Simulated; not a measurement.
# C2H5BrSi: a spread of methods and bases

Aim: run C2H5BrSi under a spread of inputs, and see what each costs and gives.

Method: the settings change from run to run; program: unnamed code, Gaussian basis.

### Step 1. The geometry

The geometry comes from an earlier relaxation with PBE0-D4 in a triple-zeta def2 set; it is a stationary point, not always the lowest conformer.

SMILES `C=C[SiH2]Br`, 9 atoms, charge 0, spin multiplicity 1.

Atoms are counted from 1 here; the program's logs count them from 0.

Bond lengths: C1–C2 1.330 Å, C1–H5 1.087 Å, C1–H6 1.086 Å, C2–Si3 1.848 Å, C2–H7 1.088 Å, Si3–Br4 2.229 Å, Si3–H8 1.482 Å, Si3–H9 1.482 Å. Angles: C2–C1–H5 121.7°, C2–C1–H6 122.2°, H5–C1–H6 116.1°, C1–C2–Si3 121.7°, C1–C2–H7 119.0°, Si3–C2–H7 119.3°, C2–Si3–Br4 110.1°, C2–Si3–H8 112.1°, C2–Si3–H9 109.5°, Br4–Si3–H8 106.2°, Br4–Si3–H9 108.1°, H8–Si3–H9 110.8°.

### Step 2. BHLYP/cc-pVTZ

This run has coordinates scaled by 0.92, finite nuclei.

File in.yaml:

```yaml
crystal:
  periodic: [false, false, false]
  atoms:
    - {symbol: C, position_ang: [-0.373352, 1.383487, -0.186921]}
    - {symbol: C, position_ang: [0.417342, 0.457636, -0.312545]}
    - {symbol: Si, position_ang: [0.130322, -1.064887, 0.387646]}
    - {symbol: Br, position_ang: [-0.023629, -2.494059, -1.074486]}
    - {symbol: H, position_ang: [-1.226743, 1.280521, 0.323330]}
    - {symbol: H, position_ang: [-0.206623, 2.283759, -0.587674]}
    - {symbol: H, position_ang: [1.256014, 0.604573, -0.839002]}
    - {symbol: H, position_ang: [1.154565, -1.459210, 1.197292]}
    - {symbol: H, position_ang: [-1.046383, -1.034508, 1.076534]}
basis:
  gaussian: {orbitals: cc-pVTZ, nuclear_model: gaussian}
hamiltonian: {xc: {name: BHLYP}}
```

Run with:

```console
$ dft run in.yaml --threads 4 --pin off --events-out ev --progress --plain --max-ram 10444MiB
```

Standard output:

```text
Functional definition: BHLYP
  name "BHLYP"
  cite "Becke, J. Chem. Phys. 98, 1372 (1993) doi:10.1063/1.464304"
  cite "Becke, Phys. Rev. A 38, 3098 (1988) doi:10.1103/PhysRevA.38.3098"
  cite "Lee, Yang & Parr, Phys. Rev. B 37, 785 (1988) doi:10.1103/PhysRevB.37.785"
  parameter a = 0.5
  exchange = (1 - a)*b88_x + a*exact_x
  correlation = lyp_c
1451 factors; their error is unknown
mean field evaluation 1: about -80073.5376 eV, gradient 4.7e1 eV
mean field evaluation 2: about -80074.8995 eV, gradient 3.8e1 eV
mean field evaluation 4: about -80078.3079 eV, gradient 1.1e0 eV
mean field evaluation 8: about -80078.8504 eV, gradient 4.8e-1 eV
mean field evaluation 16: about -80078.8506 eV, gradient 1.9e-5 eV
mean field -80078.85055464 eV, -2942.8434784885 hartree, gradient 1.9e-5 eV, S^2 0.000000; 0 other end points of the search recorded, 0 dependent functions left out
reference -80078.85072505 eV, -2942.8434847510 hartree; 33, 33 occupied and 174, 174 virtual orbitals, 1451 factors
Total energy: -80078.85072505 eV, -2942.8434847510 hartree
```

Wall time 2 s (4 threads of Intel Xeon at 2.60GHz, shared host); peak memory 0.47 GiB.

### Step 3. BCCD(T)/STO-3G

This run has a grid of angular degree 23, finite nuclei, the search for lower states set to off.

File in.yaml:

```yaml
crystal:
  periodic: [false, false, false]
  atoms:
    - {symbol: C, position_ang: [-0.405817, 1.503790, -0.203175]}
    - {symbol: C, position_ang: [0.453632, 0.497430, -0.339723]}
    - {symbol: Si, position_ang: [0.141654, -1.157486, 0.421355]}
    - {symbol: Br, position_ang: [-0.025684, -2.710934, -1.167920]}
    - {symbol: H, position_ang: [-1.333417, 1.391871, 0.351446]}
    - {symbol: H, position_ang: [-0.224590, 2.482347, -0.638776]}
    - {symbol: H, position_ang: [1.365232, 0.657144, -0.911959]}
    - {symbol: H, position_ang: [1.254962, -1.586098, 1.301404]}
    - {symbol: H, position_ang: [-1.137373, -1.124465, 1.170146]}
basis:
  gaussian: {orbitals: STO-3G, final_grid: {core_spheres: 8, valence_spheres: 7, degree: 23}, nuclear_model: gaussian}
hamiltonian: {xc: {name: HF}}
correlation: {method: bccd_t}
scf: {lower_state_search: off}
```

Same command.

Standard output:

```text
Functional definition: HF
  name "HF"
  cite "Fock, Z. Phys. 61, 126 (1930) doi:10.1007/BF01340294"
  parent pbe
  exchange = exact_x
  correlation = 0
these checks for a lower state are left out or cut short: stability, starts, cluster_reference, orbital_swaps, neighbouring_geometries, increment
478 factors; integrals over basis functions are off by at most 3.5e-5 eV
mean field evaluation 1: about -79129.1190 eV, gradient 1.6e1 eV
mean field evaluation 2: about -79129.1913 eV, gradient 1.6e1 eV
mean field evaluation 4: about -79130.4629 eV, gradient 9.9e-1 eV
mean field evaluation 8: about -79130.4668 eV, gradient 9.3e-3 eV
mean field -79130.46681145 eV, -2907.9910187641 hartree, gradient 8.4e-6 eV, S^2 0.000000; 0 other end points of the search recorded, 0 dependent functions left out
16 core orbitals not correlated: weight in the atoms' cores, before any rotation towards them, 1.000 or more for the frozen orbitals, at most 0.000 for the correlated occupied ones
reference -79130.46681145 eV, -2907.9910187641 hartree; 17, 17 occupied and 9, 9 virtual orbitals, 478 factors
second order -4.44695067 eV of doubles, -0.00000000 eV of singles
cycle   1  -5.26948058 eV  change   -8.2e-1 eV  update   7.8e-2
cycle   2  -5.72360870 eV  change   -4.5e-1 eV  update   3.3e-2
cycle   3  -5.77192329 eV  change   -4.8e-2 eV  update   8.9e-3
cycle   4  -5.78028064 eV  change   -8.4e-3 eV  update   3.2e-3
cycle   5  -5.78006541 eV  change    2.2e-4 eV  update   6.3e-4
cycle   6  -5.77992351 eV  change    1.4e-4 eV  update   1.9e-4
cycle   7  -5.77991752 eV  change    6.0e-6 eV  update   5.6e-5
cycle   8  -5.77992869 eV  change   -1.1e-5 eV  update   2.0e-5
perturbative correction -0.04973850 eV, -0.0018278561 hartree
Total energy: -79136.29647864 eV, -2908.2052550817 hartree
Checks for a lower state left out: stability, starts, cluster_reference, orbital_swaps, neighbouring_geometries, increment
```

Run time: 0.3 s. Hardware: 4 threads of Intel Xeon at 2.60GHz, shared host; peak memory 0.47 GiB.

### Step 4. B3LYP/6-31G

Edit in.yaml of step 3 so:

```diff
@@ -13,5 +13,4 @@
 basis:
-  gaussian: {orbitals: STO-3G, final_grid: {core_spheres: 8, valence_spheres: 7, degree: 23}, nuclear_model: gaussian}
-hamiltonian: {xc: {name: HF}}
-correlation: {method: bccd_t}
-scf: {lower_state_search: off}
+  gaussian: {orbitals: 6-31G}
+hamiltonian: {xc: {name: B3LYP}}
+output: {forces: true}
```

The command is unchanged.

Standard output:

```text
Functional definition: B3LYP
  name "B3LYP"
  cite "Stephens, Devlin, Chabalowski & Frisch, J. Phys. Chem. 98, 11623 (1994) doi:10.1021/j100096a001"
  cite "Becke, Phys. Rev. A 38, 3098 (1988) doi:10.1103/PhysRevA.38.3098"
  cite "Lee, Yang & Parr, Phys. Rev. B 37, 785 (1988) doi:10.1103/PhysRevB.37.785"
  cite "Vosko, Wilk & Nusair, Can. J. Phys. 58, 1200 (1980) doi:10.1139/p80-159"
  parameter a0 = 0.2
  parameter ax = 0.72
  parameter ac = 0.81
  exchange = (1 - a0 - ax)*slater_x + ax*b88_x + a0*exact_x
  correlation = (1 - ac)*vwn_rpa_c + ac*lyp_c
814 factors; integrals over basis functions are off by at most 5.1e-4 eV
mean field evaluation 1: about -80065.2967 eV, gradient 3.7e1 eV
mean field evaluation 2: about -80063.7966 eV, gradient 4.3e1 eV
mean field evaluation 4: about -80069.0548 eV, gradient 1.9e0 eV
mean field evaluation 8: about -80069.1470 eV, gradient 3.5e-1 eV
mean field evaluation 16: about -80069.1473 eV, gradient 4.5e-5 eV
mean field -80069.14726778 eV, -2942.4868892735 hartree, gradient 4.5e-5 eV, S^2 0.000000; 0 other end points of the search recorded, 0 dependent functions left out
the calculation of the forces begins
reference -80069.14749927 eV, -2942.4868977806 hartree; 33, 33 occupied and 37, 37 virtual orbitals, 814 factors
Total energy: -80069.14749927 eV, -2942.4868977806 hartree
Atom 0 at    -0.405817     1.503790    -0.203175 Å, force    -0.445188     0.563047     0.054927 eV/Å
Atom 1 at     0.453632     0.497430    -0.339723 Å, force     0.520550     0.171189    -0.295297 eV/Å
Atom 2 at     0.141654    -1.157486     0.421355 Å, force     0.136745     0.525642     1.116773 eV/Å
Atom 3 at    -0.025684    -2.710934    -1.167920 Å, force    -0.147798    -1.275821    -1.239090 eV/Å
Atom 4 at    -1.333417     1.391871     0.351446 Å, force    -0.074550     0.070800     0.013091 eV/Å
Atom 5 at    -0.224590     2.482347    -0.638776 Å, force    -0.029988     0.066817    -0.002095 eV/Å
Atom 6 at     1.365232     0.657144    -0.911959 Å, force     0.060583    -0.069278    -0.007424 eV/Å
Atom 7 at     1.254962    -1.586098     1.301404 Å, force     0.204430    -0.079426     0.203300 eV/Å
Atom 8 at    -1.137373    -1.124465     1.170146 Å, force    -0.224784     0.027030     0.155816 eV/Å
Dipole moment:     0.030658     0.530337     0.258978 e Å
```

Run time: 1.1 s. Hardware: 4 threads of Intel Xeon at 2.60GHz, shared host; peak memory 0.47 GiB.

Largest force 1.785 eV/Å, dipole 2.84 D.

### Step 5. SPW92/cc-pVTZ-DK

Set apart from the defaults: atoms shaken by 0.08 Å, high accuracy.

File in.yaml:

```yaml
crystal:
  periodic: [false, false, false]
  atoms:
    - {symbol: C, position_ang: [-0.358968, 1.553215, -0.179825]}
    - {symbol: C, position_ang: [0.409739, 0.478199, -0.243512]}
    - {symbol: Si, position_ang: [0.233072, -1.130853, 0.409477]}
    - {symbol: Br, position_ang: [-0.037866, -2.724568, -1.097010]}
    - {symbol: H, position_ang: [-1.414352, 1.427062, 0.254482]}
    - {symbol: H, position_ang: [-0.220616, 2.518893, -0.607509]}
    - {symbol: H, position_ang: [1.354717, 0.630216, -1.143357]}
    - {symbol: H, position_ang: [1.332717, -1.683710, 1.221762]}
    - {symbol: H, position_ang: [-1.291047, -1.137155, 1.126456]}
basis:
  gaussian: {orbitals: cc-pVTZ-DK}
hamiltonian: {xc: {name: SPW92}}
accuracy: high
```

Launched as before.

Standard output:

```text
Functional definition: SPW92
  name "SPW92"
  cite "Dirac, Proc. Camb. Phil. Soc. 26, 376 (1930) doi:10.1017/S0305004100016108"
  cite "Slater, Phys. Rev. 81, 385 (1951) doi:10.1103/PhysRev.81.385"
  cite "Perdew & Wang, Phys. Rev. B 45, 13244 (1992) doi:10.1103/PhysRevB.45.13244"
  exchange = slater_x
  correlation = pw_c
3574 factors; integrals over basis functions are off by at most 6.5e-9 eV
mean field evaluation 1: about -80807.7658 eV, gradient 6.2e1 eV
mean field evaluation 2: about -80780.6827 eV, gradient 1.1e2 eV
mean field evaluation 4: about -80816.9442 eV, gradient 1.2e1 eV
mean field evaluation 8: about -80817.3628 eV, gradient 1.9e-1 eV
mean field evaluation 16: about -80817.3629 eV, gradient 5.0e-5 eV
mean field -80817.36289467 eV, -2969.9833064029 hartree, gradient 6.4e-8 eV, S^2 0.000000; 0 other end points of the search recorded, 0 dependent functions left out
reference -80817.36289830 eV, -2969.9833065366 hartree; 33, 33 occupied and 174, 174 virtual orbitals, 3574 factors
Total energy: -80817.36289830 eV, -2969.9833065366 hartree
Relativity: scalar
```

Wall time 6 s (4 threads of Intel Xeon at 2.60GHz, shared host); peak memory 1 GiB.

### Step 6. PBE0-DH/STO-3G

Options: density fitting with cc-pVTZ-jkfit, a grid of angular degree 47, high accuracy.

File in.yaml:

```yaml
crystal:
  periodic: [false, false, false]
  atoms:
    - {symbol: C, position_ang: [-0.405817, 1.503790, -0.203175]}
    - {symbol: C, position_ang: [0.453632, 0.497430, -0.339723]}
    - {symbol: Si, position_ang: [0.141654, -1.157486, 0.421355]}
    - {symbol: Br, position_ang: [-0.025684, -2.710934, -1.167920]}
    - {symbol: H, position_ang: [-1.333417, 1.391871, 0.351446]}
    - {symbol: H, position_ang: [-0.224590, 2.482347, -0.638776]}
    - {symbol: H, position_ang: [1.365232, 0.657144, -0.911959]}
    - {symbol: H, position_ang: [1.254962, -1.586098, 1.301404]}
    - {symbol: H, position_ang: [-1.137373, -1.124465, 1.170146]}
basis:
  gaussian: {orbitals: STO-3G, fitting: {mean_field: cc-pVTZ-jkfit}, final_grid: {core_spheres: 20, valence_spheres: 16, degree: 47}}
hamiltonian: {xc: {name: PBE0-DH}}
accuracy: high
```

Launched as before.

Standard output:

```text
Functional definition: PBE0-DH
  name "PBE0-DH"
  cite "Brémond & Adamo, J. Chem. Phys. 135, 024106 (2011) doi:10.1063/1.3604569"
  cite "Perdew, Burke & Ernzerhof, Phys. Rev. Lett. 77, 3865 (1996) doi:10.1103/PhysRevLett.77.3865"
  parameter a = 1/2
  parameter c = 1/8
  exchange = (1 - a)*pbe_x + a*exact_x
  correlation = (1 - c)*pbe_c + c*(mp2_os + mp2_ss)
636 factors; integrals over basis functions are off by at most 1.9e-2 eV
mean field evaluation 1: about -79182.0449 eV, gradient 1.6e1 eV
mean field evaluation 2: about -79182.0436 eV, gradient 1.6e1 eV
mean field evaluation 4: about -79183.2613 eV, gradient 9.5e-1 eV
mean field evaluation 8: about -79183.2651 eV, gradient 3.0e-3 eV
mean field evaluation 16: about -79183.2651 eV, gradient 6.3e-8 eV
mean field -79183.26510088 eV, -2909.9313201124 hartree, gradient 6.3e-8 eV, S^2 0.000000; 0 other end points of the search recorded, 0 dependent functions left out
16 core orbitals not correlated: weight in the atoms' cores, before any rotation towards them, 1.000 or more for the frozen orbitals, at most 0.000 for the correlated occupied ones
reference -79183.26510213 eV, -2909.9313201586 hartree; 17, 17 occupied and 9, 9 virtual orbitals, 636 factors
second order -5.78475856 eV of doubles, -0.00000000 eV of singles
Total energy: -79183.98819695 eV, -2909.9578934031 hartree
```

Run time: 0.85 s. Hardware: 4 threads of Intel Xeon at 2.60GHz, shared host; peak memory 0.47 GiB.

[end of part 1 of 2]
